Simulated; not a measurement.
# SnSe (Fm-3m): convergence test of the plane-wave cutoff

The task is a convergence test of the plane-wave cutoff, for SnSe (Fm-3m).

Program: the Python package of the program. Level of theory: DFT PBEsol+D3(BJ), plane waves, PAW. These are calculated values, not measurements.

## Step 1: The system

Symmetry: Fm-3m, No. 225, cubic system. The conventional cell has a = 6.020 Å, b = 6.020 Å, c = 6.020 Å, α = 90.00°, β = 90.00°, γ = 90.00°. Around Sn (site symmetry m-3m) lie 6 Se at 3.01 Å. Around Se (site symmetry m-3m) lie 6 Sn at 3.01 Å.

The script holds or builds the structure itself.

## Step 2: The script

snse.py reads:

```python
import csv

import dft as az
from pymatgen.core import Lattice, Structure
from pymatgen.io.ase import AseAtomsAdaptor

pmg_structure = Structure(
    Lattice([(0.0, 3.01, 3.01), (3.01, 0.0, 3.01), (3.01, 3.01, 0.0)]),
    ['Sn', 'Se'],
    [
        (0.0, 0.0, 0.0),
        (0.5, 0.5, 0.5),
    ],
)
system = az.Crystal.from_ase(AseAtomsAdaptor.get_atoms(pmg_structure))

calculation = (
    system.calculation()
    .functional('pbesol', dispersion='d3bj')
    .kpoints(mesh=(5, 5, 5))
    .occupations('fixed')
    .stress()
)

rows = []
for value in [300, 400, 500, 600]:
    rep = calculation.basis(value).run(threads=1, pin='off').report
    rows.append((value, rep['free_energy_ev'] / len(rep['lattice']['sites']), rep['n_iterations'], sum(rep['stress_gpa'][i][i] for i in range(3)) / 3, rep['n_pw']))

with open('ecut.csv', 'w', newline='') as handle:
    writer = csv.writer(handle)
    writer.writerow(['cutoff (eV)', 'F/atom (eV)', 'iterations', 'P (GPa)', 'plane waves'])
    writer.writerows([round(v, 5) if isinstance(v, float) else v for v in row] for row in rows)

for row in rows[:-1]:
    shift = 1000 * (row[1] - rows[-1][1])
    print(f'{row[0]}: {shift:+.2f} meV/atom' + ('  (within 1 meV)' if abs(shift) < 1 else ''))
```

## Step 3: The calls as engine input

The package turns the script's settings into the engine's input (first run):

```yaml
crystal:
  lattice:
    - [0.0, 3.01, 3.01]
    - [3.01, 0.0, 3.01]
    - [3.01, 3.01, 0.0]
  atoms:
    - { symbol: Sn, position: [0.0, 0.0, 0.0] }
    - { symbol: Se, position: [0.5, 0.5, 0.5] }
basis:
  ecutwfc: 300.0
kpoints:
  mp_grid:
    grid: [5, 5, 5]
hamiltonian:
  xc: pbesol
  dispersion: d3bj
scf:
  occupations:
    method: fixed
output:
  stress: true
```

## Step 4: The run

On the command line:

```
$ python snse.py
```

Standard output:

```text
DeckWarning: basis.ecutwfc = 300 eV is below the records' recommended 420 eV, and the density's cutoff is lower with it unless basis.ecutrho_ratio is high enough to keep the records' density cutoff: compare with a run at a higher cutoff
DeckWarning: basis.ecutwfc = 400 eV is below the records' recommended 420 eV, and the density's cutoff is lower with it unless basis.ecutrho_ratio is high enough to keep the records' density cutoff: compare with a run at a higher cutoff
300: +31.19 meV/atom
400: +1.11 meV/atom
500: +0.13 meV/atom  (within 1 meV)
```

(Warnings from the package without file and line.)

Run time: 3.7 s. Hardware: 1 thread of Arm Neoverse V2, shared host; peak memory 0.45 GiB.

ecut.csv, as written:

```csv
cutoff (eV),F/atom (eV),iterations,P (GPa),plane waves
300,-5687.73753,6,-3.98426,645
400,-5687.76761,6,-4.05875,965
500,-5687.7686,6,-4.06507,1411
600,-5687.76872,6,-4.06605,1837
```

## Step 5: What changed from run to run

The engine's inputs for the other runs:

Run 2, against run 1:

```diff
@@ -10 +10 @@
-  ecutwfc: 300.0
+  ecutwfc: 400.0
```

Run 3, against run 1:

```diff
@@ -10 +10 @@
-  ecutwfc: 300.0
+  ecutwfc: 500.0
```

Run 4, against run 1:

```diff
@@ -10 +10 @@
-  ecutwfc: 300.0
+  ecutwfc: 600.0
```

## Step 6: Run by run

The 4 runs, in the order started:

```tsv
run	cutoff (eV)	energy from run 4 (meV/atom)	pressure (GPa)	gap on the mesh (eV)	SCF cycles	CPU time (s)
1	300	31.19	-3.98	0.88	6	0.46
2	400	1.11	-4.06	0.88	6	0.49
3	500	0.13	-4.07	0.88	6	0.71
4	600	0.00	-4.07	0.88	6	0.85
```

## Step 7: Results

| quantity | value |
| --- | --- |
| runs compared | 4 |
| last run but one, from the last | +0.13 meV/atom |
| within 5 meV/atom of the last run from | 400 |

In words: Run 1 has a cutoff far under the recommended one, so what rests on it isn't a property of the system. From 500 eV on it stays within 1 meV an atom of the value at 600 eV; the first row (300 eV) is off by 31.2 meV and the last but one by 0.13 meV. The energy falls steadily, as expected when plane waves are added. The pressure moves from -3.98 to -4.07 GPa (the program's stress holds a Pulay correction, so it settles early). Notes:
- Shifts are counted from the last row, which is itself no proven limit.
